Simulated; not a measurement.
# CH₄ClFOSi: one molecule under many settings, part 2 of 2

Gaussian basis; the settings change from run to run. Earlier steps stand in the parts before.

## (7) SPW92/STO-3G

This run has charge +1, multiplicity 2.

Input file in.yaml:

```yaml
crystal:
  periodic: [false, false, false]
  atoms:
    - {symbol: F, position_ang: [1.574058, 1.019827, 0.123722]}
    - {symbol: C, position_ang: [1.150671, -0.135413, 0.701822]}
    - {symbol: Cl, position_ang: [1.872624, -1.489145, -0.237129]}
    - {symbol: O, position_ang: [-0.187071, -0.195666, 0.735266]}
    - {symbol: Si, position_ang: [-1.239224, 0.168705, -0.518810]}
    - {symbol: H, position_ang: [1.566255, -0.197582, 1.706792]}
    - {symbol: H, position_ang: [-0.799106, -0.485774, -1.771783]}
    - {symbol: H, position_ang: [-2.535976, -0.367537, -0.055552]}
    - {symbol: H, position_ang: [-1.313731, 1.636286, -0.701529]}
basis:
  gaussian: {orbitals: STO-3G}
total_charge: 1
magnetization: {spin_polarized: true, initial_magnetization: 1}
hamiltonian: {xc: {name: SPW92}}
```

Run with:

```sh
$ dft run in.yaml --threads 4 --pin off --events-out ev --progress --plain --max-ram 10444MiB
```

Log:

```text
Functional definition: SPW92
  name "SPW92"
  cite "Dirac, Proc. Camb. Phil. Soc. 26, 376 (1930) doi:10.1017/S0305004100016108"
  cite "Slater, Phys. Rev. 81, 385 (1951) doi:10.1103/PhysRev.81.385"
  cite "Perdew & Wang, Phys. Rev. B 45, 13244 (1992) doi:10.1103/PhysRevB.45.13244"
  exchange = slater_x
  correlation = pw_c
469 factors; integrals over basis functions are off by at most 3.3e-5 eV
mean field evaluation 1: about -25826.8569 eV, gradient 2.3e1 eV
mean field evaluation 2: about -25819.3367 eV, gradient 4.5e1 eV
mean field evaluation 4: about -25830.5041 eV, gradient 1.9e1 eV
mean field evaluation 8: about -25832.9532 eV, gradient 3.3e0 eV
mean field evaluation 16: about -25833.0308 eV, gradient 5.2e-2 eV
mean field evaluation 32: about -25833.0308 eV, gradient 1.1e-5 eV
mean field evaluation 64: about -25832.8146 eV, gradient 2.7e0 eV
mean field -25833.03082673 eV, -949.3463726250 hartree, gradient 1.1e-5 eV, S^2 0.751289; 8 other end points of the search recorded, 0 dependent functions left out
reference -25833.03084660 eV, -949.3463733552 hartree; 29, 28 occupied and 8, 9 virtual orbitals, 469 factors
Total energy: -25833.03084660 eV, -949.3463733552 hartree
```

Wall time 0.85 s (4 threads of AMD EPYC 7B13, shared host).

⟨S²⟩ 0.751.

## (8) B3LYP5/cc-pVTZ-DK

Options: density fitting with def2-universal-jkfit, a point charge of -1.00 e beside it.

in.yaml, as its differences from that of step 7:

```diff
@@ -13,5 +13,4 @@
 basis:
-  gaussian: {orbitals: STO-3G}
-total_charge: 1
-magnetization: {spin_polarized: true, initial_magnetization: 1}
-hamiltonian: {xc: {name: SPW92}}
+  gaussian: {orbitals: cc-pVTZ-DK, fitting: {mean_field: def2-universal-jkfit}, point_charges: [{charge: -1.00, position_ang: [6.308, -0.323, -0.862]}]}
+hamiltonian: {xc: {name: B3LYP5}}
+output: {forces: true}
```

Same command.

Log:

```text
Functional definition: B3LYP5
  name "B3LYP5"
  cite "Stephens, Devlin, Chabalowski & Frisch, J. Phys. Chem. 98, 11623 (1994) doi:10.1021/j100096a001"
  cite "Becke, Phys. Rev. A 38, 3098 (1988) doi:10.1103/PhysRevA.38.3098"
  cite "Lee, Yang & Parr, Phys. Rev. B 37, 785 (1988) doi:10.1103/PhysRevB.37.785"
  cite "Vosko, Wilk & Nusair, Can. J. Phys. 58, 1200 (1980) doi:10.1139/p80-159"
  parameter a0 = 0.2
  parameter ax = 0.72
  parameter ac = 0.81
  exchange = (1 - a0 - ax)*slater_x + ax*b88_x + a0*exact_x
  correlation = (1 - ac)*vwn5_c + ac*lyp_c
557 factors; integrals over basis functions are off by at most 1.1e0 eV
mean field evaluation 1: about -26320.8335 eV, gradient 5.1e1 eV
mean field evaluation 2: about -26313.5655 eV, gradient 8.2e1 eV
mean field evaluation 4: about -26324.6074 eV, gradient 4.8e0 eV
mean field evaluation 8: about -26324.6349 eV, gradient 2.9e-2 eV
mean field -26324.63495166 eV, -967.4124909950 hartree, gradient 2.4e-5 eV, S^2 0.000000; 0 other end points of the search recorded, 0 dependent functions left out
the calculation of the forces begins
reference -26324.63521026 eV, -967.4125004985 hartree; 29, 29 occupied and 185, 185 virtual orbitals, 557 factors
Total energy: -26324.63521026 eV, -967.4125004985 hartree
Relativity: scalar
Atom 0 at     1.574058     1.019827     0.123722 Å, force    -0.031984     0.339341    -0.088434 eV/Å
Atom 1 at     1.150671    -0.135413     0.701822 Å, force     0.800413    -0.161058     0.261498 eV/Å
Atom 2 at     1.872624    -1.489145    -0.237129 Å, force     0.113330    -0.267776    -0.128928 eV/Å
Atom 3 at    -0.187071    -0.195666     0.735266 Å, force    -0.799747     0.017176     0.162843 eV/Å
Atom 4 at    -1.239224     0.168705    -0.518810 Å, force     0.154948     0.001641    -0.103966 eV/Å
Atom 5 at     1.566255    -0.197582     1.706792 Å, force    -0.032334     0.031074    -0.089024 eV/Å
Atom 6 at    -0.799106    -0.485774    -1.771783 Å, force    -0.103749     0.039159     0.003589 eV/Å
Atom 7 at    -2.535976    -0.367537    -0.055552 Å, force    -0.036824     0.018499    -0.013396 eV/Å
Atom 8 at    -1.313731     1.636286    -0.701529 Å, force    -0.077558    -0.014854    -0.019945 eV/Å
Dipole moment:     0.000561     0.034752     0.081126 e Å
```

Wall time 2.1 s (4 threads of AMD EPYC 7B13, shared host); peak memory 0.34 GiB.

Largest force 0.857 eV/Å, dipole 0.42 D.

## (9) rPW86-PBE/cc-pVDZ

Set apart from the defaults: atoms shaken by 0.08 Å, finite nuclei.

Input file in.yaml:

```yaml
crystal:
  periodic: [false, false, false]
  atoms:
    - {symbol: F, position_ang: [1.566837, 1.026115, 0.097073]}
    - {symbol: C, position_ang: [1.060603, -0.269948, 0.600984]}
    - {symbol: Cl, position_ang: [1.768365, -1.579864, -0.377871]}
    - {symbol: O, position_ang: [-0.279988, -0.247692, 0.795570]}
    - {symbol: Si, position_ang: [-1.249155, 0.191014, -0.447031]}
    - {symbol: H, position_ang: [1.470397, -0.252841, 1.695283]}
    - {symbol: H, position_ang: [-0.774329, -0.377240, -1.775931]}
    - {symbol: H, position_ang: [-2.568650, -0.327448, -0.110972]}
    - {symbol: H, position_ang: [-1.100665, 1.644330, -0.700497]}
basis:
  gaussian: {orbitals: cc-pVDZ, nuclear_model: gaussian}
hamiltonian: {xc: {name: rPW86-PBE}}
output: {forces: true}
```

Same command.

Log:

```text
Functional definition: rPW86-PBE
  name "rPW86-PBE"
  cite "Murray, Lee & Langreth, J. Chem. Theory Comput. 5, 2754 (2009) doi:10.1021/ct900365q"
  cite "Perdew, Burke & Ernzerhof, Phys. Rev. Lett. 77, 3865 (1996) doi:10.1103/PhysRevLett.77.3865"
  parent pbe
  exchange = rpw86_x
  correlation = pbe_c
1185 factors; their error is unknown
mean field evaluation 1: about -26290.9852 eV, gradient 4.9e1 eV
mean field evaluation 2: about -26275.9252 eV, gradient 1.0e2 eV
mean field evaluation 4: about -26295.2141 eV, gradient 7.9e0 eV
mean field evaluation 8: about -26295.3138 eV, gradient 2.2e-1 eV
mean field evaluation 16: about -26295.2570 eV, gradient 4.3e-5 eV
mean field -26295.25699792 eV, -966.3328711080 hartree, gradient 4.3e-5 eV, S^2 0.000000; 0 other end points of the search recorded, 0 dependent functions left out
the calculation of the forces begins
reference -26295.25709310 eV, -966.3328746059 hartree; 29, 29 occupied and 69, 69 virtual orbitals, 1185 factors
Total energy: -26295.25709310 eV, -966.3328746059 hartree
Atom 0 at     1.566837     1.026115     0.097073 Å, force    -0.840941    -1.446233    -0.095056 eV/Å
Atom 1 at     1.060603    -0.269948     0.600984 Å, force     1.877674     2.153756     3.542130 eV/Å
Atom 2 at     1.768365    -1.579864    -0.377871 Å, force    -0.128176    -0.156018    -0.239681 eV/Å
Atom 3 at    -0.279988    -0.247692     0.795570 Å, force     1.445671    -1.058287     1.109907 eV/Å
Atom 4 at    -1.249155     0.191014    -0.447031 Å, force    -1.175829     0.926138    -3.375067 eV/Å
Atom 5 at     1.470397    -0.252841     1.695283 Å, force     0.036978    -0.580694    -1.742077 eV/Å
Atom 6 at    -0.774329    -0.377240    -1.775931 Å, force    -0.119654    -0.209060     0.316646 eV/Å
Atom 7 at    -2.568650    -0.327448    -0.110972 Å, force    -0.702086    -0.058805     0.238972 eV/Å
Atom 8 at    -1.100665     1.644330    -0.700497 Å, force    -0.393637     0.429204     0.244226 eV/Å
Dipole moment:    -0.238240    -0.069332     0.121784 e Å
```

Wall time 1.9 s (4 threads of AMD EPYC 7B13, shared host).

Largest force 4.551 eV/Å, dipole 1.33 D.

## (10) PBE0/def2-SVP

Options: density fitting with def2-universal-jkfit.

Input file in.yaml:

```yaml
crystal:
  periodic: [false, false, false]
  atoms:
    - {symbol: F, position_ang: [1.574058, 1.019827, 0.123722]}
    - {symbol: C, position_ang: [1.150671, -0.135413, 0.701822]}
    - {symbol: Cl, position_ang: [1.872624, -1.489145, -0.237129]}
    - {symbol: O, position_ang: [-0.187071, -0.195666, 0.735266]}
    - {symbol: Si, position_ang: [-1.239224, 0.168705, -0.518810]}
    - {symbol: H, position_ang: [1.566255, -0.197582, 1.706792]}
    - {symbol: H, position_ang: [-0.799106, -0.485774, -1.771783]}
    - {symbol: H, position_ang: [-2.535976, -0.367537, -0.055552]}
    - {symbol: H, position_ang: [-1.313731, 1.636286, -0.701529]}
basis:
  gaussian: {orbitals: def2-SVP, fitting: {mean_field: def2-universal-jkfit}}
hamiltonian: {xc: {name: PBE0}}
output: {forces: true}
```

Launched as before.

Log:

```text
Functional definition: PBE0
  name "PBE0"
  cite "Adamo & Barone, J. Chem. Phys. 110, 6158 (1999) doi:10.1063/1.478522"
  cite "Perdew, Burke & Ernzerhof, Phys. Rev. Lett. 77, 3865 (1996) doi:10.1103/PhysRevLett.77.3865"
  parent pbe
  parameter a = 0.25
  parameter kappa = 0.804
  parameter beta = 0.06672455060314922
  exchange = (1 - a)*pbe_x(kappa = kappa, mu = beta*pi^2/3) + a*exact_x
  correlation = pbe_c(beta = beta)
557 factors; integrals over basis functions are off by at most 3.4e-1 eV
mean field evaluation 1: about -26240.1465 eV, gradient 3.9e1 eV
mean field evaluation 2: about -26237.2415 eV, gradient 5.6e1 eV
mean field evaluation 4: about -26242.5846 eV, gradient 2.5e0 eV
mean field evaluation 8: about -26242.5950 eV, gradient 1.4e-2 eV
mean field -26242.59502200 eV, -964.3975791886 hartree, gradient 2.9e-5 eV, S^2 0.000000; 0 other end points of the search recorded, 0 dependent functions left out
the calculation of the forces begins
reference -26242.59504621 eV, -964.3975800785 hartree; 29, 29 occupied and 69, 69 virtual orbitals, 557 factors
Total energy: -26242.59504621 eV, -964.3975800785 hartree
Atom 0 at     1.574058     1.019827     0.123722 Å, force    -0.120812    -0.168693     0.078116 eV/Å
Atom 1 at     1.150671    -0.135413     0.701822 Å, force     0.000898     0.236019    -0.321931 eV/Å
Atom 2 at     1.872624    -1.489145    -0.237129 Å, force     0.003710    -0.070674    -0.033518 eV/Å
Atom 3 at    -0.187071    -0.195666     0.735266 Å, force     0.485793    -0.125264     0.434327 eV/Å
Atom 4 at    -1.239224     0.168705    -0.518810 Å, force    -0.362770     0.112570    -0.340060 eV/Å
Atom 5 at     1.566255    -0.197582     1.706792 Å, force     0.111464    -0.029381     0.331964 eV/Å
Atom 6 at    -0.799106    -0.485774    -1.771783 Å, force     0.048312    -0.064495    -0.129311 eV/Å
Atom 7 at    -2.535976    -0.367537    -0.055552 Å, force    -0.134674    -0.039202     0.011617 eV/Å
Atom 8 at    -1.313731     1.636286    -0.701529 Å, force    -0.031921     0.149120    -0.031204 eV/Å
Dipole moment:    -0.222615     0.064760     0.085484 e Å
```

It took 0.85 s on 4 threads of AMD EPYC 7B13, shared host.

Largest force 0.664 eV/Å, dipole 1.19 D.

## (11) The runs in one table

```tsv
level	charge	multiplicity	geometry	functions	energy (eV)	time
wB97/ANO-RCC-VTZP	1	2	relaxed	214	-26317.761	48 s
B97/cc-pVTZ	0	1	relaxed	214	-26265.501	3.6 s
B2GP-PLYP/6-31++G**	0	1	relaxed	127	-26249.999	2.2 s
B3LYP/cc-pVDZ	0	1	shaken	98	-26256.426	3.9 s
RPA/def2-TZVPP	0	1	shaken	233	-26237.453	3.5 s
SPW92/STO-3G	1	2	relaxed	37	-25833.031	0.85 s
B3LYP5/cc-pVTZ-DK	0	1	relaxed, point charge	214	-26324.635	2.1 s
rPW86-PBE/cc-pVDZ	0	1	shaken	98	-26295.257	1.9 s
PBE0/def2-SVP	0	1	relaxed	98	-26242.595	0.85 s
```

## (12) Results

The summary covers parts 1 to 2.

| quantity | value |
| --- | --- |
| runs | 9 |
| quickest | SPW92/STO-3G, 0.85 s |
| slowest | wB97/ANO-RCC-VTZP, 48 s |
| spread of total energies, same state and geometry | 22.9 eV |

What this shows: wB97/ANO-RCC-VTZP took 57 times as long as SPW92/STO-3G. The jobs differ in tasks and options as well as level. The totals spread over 23 eV; they can't be compared across methods or bases. At the PBE0-D4/def2-TZVP geometry and in the same state, the sound runs without point charges leave forces up to 0.66 eV/Å (PBE0/def2-SVP), against 33.2 eV/Å where the atoms were moved.
